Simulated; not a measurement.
## InPt: the effect of functional

The system is InPt.

```
Pt In
1.0
     1.56106    0.90128    4.27013
    -1.56106    0.90128    4.27013
     0.00000   -1.80255    4.27013
Pt In
1 1
Direct
  0.00000 0.00000 0.00000
  0.50000 0.50000 0.50000
```

The cell comes from a database or a generator and needn't be the stable form of this composition.

The cell isn't the ideal one: volume scaled by 0.96.

Alike in all runs:

- Program: an electronic-structure code
- Task: single point
- Potentials or basis: all-electron LAPW, scalar-relativistic
- Cutoff: 263 eV (chosen from the basis error)
- Basis error allowed: 0.001 eV/atom
- k mesh: 10 × 10 × 10
- Occupations: fermi-dirac, width 0.05 eV
- Spin: no spin polarisation

```csv
functional,pressure (GPa)
LDA,?
PBEsol,-1.4
r2SCAN,1.4
```

Task: What does the run with functional LDA give?

Result: Pressure -5.4 GPa.

Wall-clock times with 2 atoms in the input: LDA single point, 49 s; PBEsol single point, 49 s; r2SCAN single point, 63 s. They ran on one thread of Arm Neoverse V2. This isn't a like-for-like benchmark. The hosts were shared, so the times are rough. The program was a development build.
